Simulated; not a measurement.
**C₂H₁₀N₂Si: one molecule under many settings**

How do the results and run time of C₂H₁₀N₂Si respond when the settings are drawn wide?

Method: the settings change from run to run; program: unnamed code, Gaussian basis.

**1. The geometry**

The geometry comes from an earlier relaxation with PBE0-D4 in a triple-zeta def2 set; it is a stationary point, not always the lowest conformer.

SMILES `CN(C)N[SiH3]`, 15 atoms, charge 0, spin multiplicity 1.

Atoms are counted from 1 here; the program's logs count them from 0.

Bond lengths: C1–N2 1.446 Å, C1–H6 1.091 Å, C1–H7 1.092 Å, C1–H8 1.105 Å, N2–C3 1.447 Å, N2–N4 1.407 Å, C3–H9 1.092 Å, C3–H10 1.090 Å, C3–H11 1.103 Å, N4–Si5 1.726 Å, N4–H12 1.007 Å, Si5–H13 1.485 Å, Si5–H14 1.492 Å, Si5–H15 1.488 Å. Angles: N2–C1–H6 109.5°, N2–C1–H7 109.2°, N2–C1–H8 113.3°, H6–C1–H7 108.6°, H6–C1–H8 108.3°, H7–C1–H8 107.8°, C1–N2–C3 112.2°, C1–N2–N4 112.3°, C3–N2–N4 111.4°, N2–C3–H9 109.0°, N2–C3–H10 109.3°, N2–C3–H11 113.2°, H9–C3–H10 108.7°, H9–C3–H11 108.0°, H10–C3–H11 108.4°, N2–N4–Si5 127.8°, N2–N4–H12 111.5°, Si5–N4–H12 119.4° and more.

As a file:

```mol
C2H10N2Si
  3D, bonds by distance, orders not assigned

 15 14  0  0  0  0  0  0  0  0999 V2000
   -0.7210   -1.2867    0.6390 C   0  0
    0.1674   -0.8507   -0.4147 N   0  0
    1.5369   -0.7359    0.0374 C   0  0
   -0.2721    0.3378   -1.0258 N   0  0
   -0.6613    1.8370   -0.2633 Si  0  0
   -1.7304   -1.3986    0.2415 H   0  0
   -0.3844   -2.2555    1.0145 H   0  0
   -0.7597   -0.5881    1.4938 H   0  0
    1.8712   -1.7061    0.4119 H   0  0
    2.1698   -0.4477   -0.8018 H   0  0
    1.6681    0.0053    0.8438 H   0  0
   -0.5562    0.1791   -1.9782 H   0  0
   -0.9808    2.7517   -1.3886 H   0  0
   -1.8296    1.7896    0.6635 H   0  0
    0.4820    2.3690    0.5269 H   0  0
  1  2  8  0
  2  3  8  0
  2  4  8  0
  4  5  8  0
  1  6  8  0
  1  7  8  0
  1  8  8  0
  3  9  8  0
  3 10  8  0
  3 11  8  0
  4 12  8  0
  5 13  8  0
  5 14  8  0
  5 15  8  0
M  END
```

**2. r2SCAN50/def2-TZVPD**

Set apart from the defaults: relativity set to scalar, high accuracy, the search for lower states set to full.

in.yaml

```yaml
crystal:
  periodic: [false, false, false]
  atoms:
    - {symbol: C, position_ang: [-0.721013, -1.286737, 0.638976]}
    - {symbol: N, position_ang: [0.167444, -0.850737, -0.414703]}
    - {symbol: C, position_ang: [1.536884, -0.735932, 0.037409]}
    - {symbol: N, position_ang: [-0.272106, 0.337760, -1.025759]}
    - {symbol: Si, position_ang: [-0.661273, 1.837022, -0.263320]}
    - {symbol: H, position_ang: [-1.730378, -1.398551, 0.241517]}
    - {symbol: H, position_ang: [-0.384374, -2.255517, 1.014524]}
    - {symbol: H, position_ang: [-0.759749, -0.588145, 1.493845]}
    - {symbol: H, position_ang: [1.871223, -1.706087, 0.411935]}
    - {symbol: H, position_ang: [2.169798, -0.447724, -0.801820]}
    - {symbol: H, position_ang: [1.668104, 0.005268, 0.843788]}
    - {symbol: H, position_ang: [-0.556248, 0.179109, -1.978202]}
    - {symbol: H, position_ang: [-0.980753, 2.751731, -1.388582]}
    - {symbol: H, position_ang: [-1.829589, 1.789576, 0.663535]}
    - {symbol: H, position_ang: [0.482039, 2.368965, 0.526867]}
basis:
  gaussian: {orbitals: def2-TZVPD}
hamiltonian: {xc: {name: r2SCAN50}, pseudopotentials: {relativity: scalar}}
accuracy: high
scf: {lower_state_search: full}
```

Launch:

```console
dft run in.yaml --threads 4 --pin off --events-out ev --progress --plain --max-ram 10444MiB
```

Output:

```text
Functional definition: r2SCAN50
  name "r2SCAN50"
  cite "Bursch, Neugebauer, Ehlert & Grimme, J. Chem. Phys. 156, 134105 (2022) doi:10.1063/5.0086040"
  cite "Furness, Kaplan, Ning, Perdew & Sun, J. Phys. Chem. Lett. 11, 8208 (2020) doi:10.1021/acs.jpclett.0c02405"
  cite "Furness, Kaplan, Ning, Perdew & Sun, J. Phys. Chem. Lett. 11, 9248 (2020) doi:10.1021/acs.jpclett.0c03077"
  parent r2scan
  parameter a = 0.5
  parameter k0 = 0.174
  parameter k1 = 0.065
  parameter a1 = 4.9479
  exchange = (1 - a)*r2scan_x(k0 = k0, k1 = k1, a1 = a1) + a*exact_x
  correlation = r2scan_c
4828 factors; integrals over basis functions are off by at most 3.9e-9 eV
mean field evaluation 1: about -13102.6415 eV, gradient 4.9e1 eV
mean field evaluation 2: about -13102.7114 eV, gradient 4.9e1 eV
mean field evaluation 4: about -13107.9652 eV, gradient 7.0e0 eV
mean field evaluation 8: about -13108.0639 eV, gradient 3.3e-1 eV
mean field evaluation 16: about -13108.0642 eV, gradient 1.3e-4 eV
mean field -13108.06422687 eV, -481.7124753724 hartree, gradient 5.6e-8 eV, S^2 0.000000; 0 other end points of the search recorded, 0 dependent functions left out
reference -13108.06422767 eV, -481.7124754017 hartree; 25, 25 occupied and 256, 256 virtual orbitals, 4828 factors
Total energy: -13108.06422767 eV, -481.7124754017 hartree
Relativity: scalar
```

Run time: 26 s. Hardware: 4 threads of Arm Neoverse V2, shared host; peak memory 2.7 GiB.

**3. r2SCAN50/def2-mTZVPP**

Set apart from the defaults: atoms shaken by 0.15 Å, D3(BJ) dispersion.

in.yaml

```yaml
crystal:
  periodic: [false, false, false]
  atoms:
    - {symbol: C, position_ang: [-0.822492, -1.432198, 0.762119]}
    - {symbol: N, position_ang: [0.370188, -0.579898, -0.409740]}
    - {symbol: C, position_ang: [1.706245, -0.711813, 0.279156]}
    - {symbol: N, position_ang: [-0.170643, 0.538231, -1.273237]}
    - {symbol: Si, position_ang: [-0.493218, 1.404135, 0.101006]}
    - {symbol: H, position_ang: [-1.978135, -1.427323, 0.213409]}
    - {symbol: H, position_ang: [-0.539354, -2.262423, 1.152993]}
    - {symbol: H, position_ang: [-0.549354, -0.509711, 1.421055]}
    - {symbol: H, position_ang: [1.746689, -1.702277, 0.287502]}
    - {symbol: H, position_ang: [2.091645, -0.503992, -0.817111]}
    - {symbol: H, position_ang: [1.825628, -0.259343, 0.743155]}
    - {symbol: H, position_ang: [-0.441980, -0.105853, -2.093737]}
    - {symbol: H, position_ang: [-1.111553, 2.776316, -1.490728]}
    - {symbol: H, position_ang: [-2.021202, 2.056183, 0.517261]}
    - {symbol: H, position_ang: [0.341620, 2.334417, 0.440444]}
basis:
  gaussian: {orbitals: def2-mTZVPP}
hamiltonian: {xc: {name: r2SCAN50}, dispersion: d3bj}
```

The command is unchanged.

Output, cut to the lines that bear on the results:

```text
Warning: the engine holds no damping parameters fitted to this dispersion correction and functional, so the run takes those fitted to r2scan50 beside the three-body term, which d3bj leaves out (hamiltonian.dispersion, under Limitations)
Functional definition: r2SCAN50
  name "r2SCAN50"
  cite "Bursch, Neugebauer, Ehlert & Grimme, J. Chem. Phys. 156, 134105 (2022) doi:10.1063/5.0086040"
  cite "Furness, Kaplan, Ning, Perdew & Sun, J. Phys. Chem. Lett. 11, 8208 (2020) doi:10.1021/acs.jpclett.0c02405"
  cite "Furness, Kaplan, Ning, Perdew & Sun, J. Phys. Chem. Lett. 11, 9248 (2020) doi:10.1021/acs.jpclett.0c03077"
  parent r2scan
[...]
1645 factors; their error is unknown
[...]
mean field -13071.72682464 eV, -480.3771004709 hartree, gradient 6.5e-5 eV, S^2 0.000000; 0 other end points of the search recorded, 0 dependent functions left out
reference -13071.72683216 eV, -480.3771007471 hartree; 25, 25 occupied and 138, 138 virtual orbitals, 1645 factors
Total energy: -13071.85636484 eV, -480.3818609854 hartree
```

Run time: 2.6 s. Hardware: 4 threads of Arm Neoverse V2, shared host.

**4. HF/cc-pVDZ**

in.yaml

```yaml
crystal:
  periodic: [false, false, false]
  atoms:
    - {symbol: C, position_ang: [-0.721013, -1.286737, 0.638976]}
    - {symbol: N, position_ang: [0.167444, -0.850737, -0.414703]}
    - {symbol: C, position_ang: [1.536884, -0.735932, 0.037409]}
    - {symbol: N, position_ang: [-0.272106, 0.337760, -1.025759]}
    - {symbol: Si, position_ang: [-0.661273, 1.837022, -0.263320]}
    - {symbol: H, position_ang: [-1.730378, -1.398551, 0.241517]}
    - {symbol: H, position_ang: [-0.384374, -2.255517, 1.014524]}
    - {symbol: H, position_ang: [-0.759749, -0.588145, 1.493845]}
    - {symbol: H, position_ang: [1.871223, -1.706087, 0.411935]}
    - {symbol: H, position_ang: [2.169798, -0.447724, -0.801820]}
    - {symbol: H, position_ang: [1.668104, 0.005268, 0.843788]}
    - {symbol: H, position_ang: [-0.556248, 0.179109, -1.978202]}
    - {symbol: H, position_ang: [-0.980753, 2.751731, -1.388582]}
    - {symbol: H, position_ang: [-1.829589, 1.789576, 0.663535]}
    - {symbol: H, position_ang: [0.482039, 2.368965, 0.526867]}
basis:
  gaussian: {orbitals: cc-pVDZ}
hamiltonian: {xc: {name: HF}}
output: {forces: true}
```

The command is unchanged.

Output, cut to the lines that bear on the results:

```text
Functional definition: HF
  name "HF"
  cite "Fock, Z. Phys. 61, 126 (1930) doi:10.1007/BF01340294"
  parent pbe
[...]
1149 factors; integrals over basis functions are off by at most 1.2e-3 eV
[...]
mean field -13043.87229900 eV, -479.3534655341 hartree, gradient 9.5e-6 eV, S^2 0.000000; 0 other end points of the search recorded, 0 dependent functions left out
[...]
reference -13043.87229900 eV, -479.3534655341 hartree; 25, 25 occupied and 99, 99 virtual orbitals, 1149 factors
Total energy: -13043.87229900 eV, -479.3534655341 hartree
Atom 0 at    -0.721013    -1.286737     0.638976 Å, force    -0.097462    -0.055693     0.106406 eV/Å
Atom 1 at     0.167444    -0.850737    -0.414703 Å, force    -0.026799     0.098799     0.020945 eV/Å
Atom 2 at     1.536884    -0.735932     0.037409 Å, force     0.143219     0.018762     0.023508 eV/Å
[...]
Atom 5 at    -1.730378    -1.398551     0.241517 Å, force     0.037729    -0.010657     0.026538 eV/Å
Atom 6 at    -0.384374    -2.255517     1.014524 Å, force    -0.032903     0.035544    -0.017617 eV/Å
Atom 7 at    -0.759749    -0.588145     1.493845 Å, force    -0.001581    -0.103201    -0.086148 eV/Å
Atom 8 at     1.871223    -1.706087     0.411935 Å, force     0.004762     0.041286    -0.023097 eV/Å
Atom 9 at     2.169798    -0.447724    -0.801820 Å, force    -0.013414    -0.018868     0.040953 eV/Å
Atom 10 at     1.668104     0.005268     0.843788 Å, force     0.003121    -0.094911    -0.090743 eV/Å
Atom 11 at    -0.556248     0.179109    -1.978202 Å, force     0.078853     0.017686     0.291115 eV/Å
Atom 12 at    -0.980753     2.751731    -1.388582 Å, force    -0.012755     0.044217     0.004353 eV/Å
Atom 13 at    -1.829589     1.789576     0.663535 Å, force     0.000818    -0.001409    -0.025489 eV/Å
Atom 14 at     0.482039     2.368965     0.526867 Å, force    -0.015086     0.007724    -0.010960 eV/Å
Dipole moment:     0.002958    -0.107523     0.026945 e Å
```

Wall time 0.75 s (4 threads of Arm Neoverse V2, shared host).

Largest force 0.689 eV/Å, dipole 0.53 D.

**5. B97/def2-mTZVP**

Options: a grid of angular degree 47, a point charge of -1.00 e beside it.

in.yaml: that of step 4 with these lines changed.

```diff
@@ -19,4 +19,3 @@
 basis:
-  gaussian: {orbitals: cc-pVDZ}
-hamiltonian: {xc: {name: HF}}
-output: {forces: true}
+  gaussian: {orbitals: def2-mTZVP, final_grid: {core_spheres: 20, valence_spheres: 16, degree: 47}, point_charges: [{charge: -1.00, position_ang: [6.104, -0.440, 0.542]}]}
+hamiltonian: {xc: {name: B97}}
```

Same command.

Output, cut to the lines that bear on the results:

```text
Functional definition: B97
  name "B97"
  cite "Becke, J. Chem. Phys. 107, 8554 (1997) doi:10.1063/1.475007"
[...]
      + integral(e_c_pw_opposite_spin*poly(b97_u_opposite, cos0, cos1, cos2))
1307 factors; their error is unknown
[...]
mean field -13092.43961178 eV, -481.1382813585 hartree, gradient 3.0e-5 eV, S^2 0.000000; 0 other end points of the search recorded, 0 dependent functions left out
reference -13092.43964248 eV, -481.1382824867 hartree; 25, 25 occupied and 103, 103 virtual orbitals, 1307 factors
Total energy: -13092.43964248 eV, -481.1382824867 hartree
```

Run time: 2.2 s. Hardware: 4 threads of Arm Neoverse V2, shared host.

**6. PBE0/6-31G***

This run has a point charge of -1.00 e beside it, high accuracy.

in.yaml: that of step 5 with these lines changed.

```diff
@@ -19,3 +19,5 @@
 basis:
-  gaussian: {orbitals: def2-mTZVP, final_grid: {core_spheres: 20, valence_spheres: 16, degree: 47}, point_charges: [{charge: -1.00, position_ang: [6.104, -0.440, 0.542]}]}
-hamiltonian: {xc: {name: B97}}
+  gaussian: {orbitals: "6-31G*", point_charges: [{charge: -1.00, position_ang: [4.949, -0.250, 0.503]}]}
+hamiltonian: {xc: {name: PBE0}}
+accuracy: high
+output: {forces: true}
```

The command is unchanged.

Output, cut to the lines that bear on the results:

```text
Functional definition: PBE0
  name "PBE0"
  cite "Adamo & Barone, J. Chem. Phys. 110, 6158 (1999) doi:10.1063/1.478522"
  cite "Perdew, Burke & Ernzerhof, Phys. Rev. Lett. 77, 3865 (1996) doi:10.1103/PhysRevLett.77.3865"
  parent pbe
[...]
2440 factors; integrals over basis functions are off by at most 3.7e-9 eV
[...]
mean field -13083.74142569 eV, -480.8186289157 hartree, gradient 3.8e-8 eV, S^2 0.000000; 0 other end points of the search recorded, 0 dependent functions left out
[...]
reference -13083.74142835 eV, -480.8186290132 hartree; 25, 25 occupied and 74, 74 virtual orbitals, 2440 factors
Total energy: -13083.74142835 eV, -480.8186290132 hartree
Atom 0 at    -0.721013    -1.286737     0.638976 Å, force     0.016027     0.126155    -0.133121 eV/Å
Atom 1 at     0.167444    -0.850737    -0.414703 Å, force    -0.231044    -0.256155    -0.109015 eV/Å
[...]
Atom 5 at    -1.730378    -1.398551     0.241517 Å, force    -0.175439    -0.017445    -0.042572 eV/Å
Atom 6 at    -0.384374    -2.255517     1.014524 Å, force     0.067752    -0.079784     0.036650 eV/Å
Atom 7 at    -0.759749    -0.588145     1.493845 Å, force    -0.013749     0.052923     0.134973 eV/Å
Atom 8 at     1.871223    -1.706087     0.411935 Å, force     0.104783     0.005981    -0.007808 eV/Å
Atom 9 at     2.169798    -0.447724    -0.801820 Å, force     0.166935    -0.009315     0.139489 eV/Å
Atom 10 at     1.668104     0.005268     0.843788 Å, force     0.096734    -0.030706    -0.032917 eV/Å
Atom 11 at    -0.556248     0.179109    -1.978202 Å, force    -0.019651    -0.019889    -0.151602 eV/Å
Atom 12 at    -0.980753     2.751731    -1.388582 Å, force    -0.096482     0.106222    -0.080661 eV/Å
Atom 13 at    -1.829589     1.789576     0.663535 Å, force    -0.175184     0.100594     0.073182 eV/Å
Atom 14 at     0.482039     2.368965     0.526867 Å, force    -0.062302     0.104216     0.023540 eV/Å
Dipole moment:     0.322647    -0.155215     0.041362 e Å
```

It took 4.1 s on 4 threads of Arm Neoverse V2, shared host.

Largest force 0.395 eV/Å, dipole 1.73 D.

(Continued in part 2 of 2.)
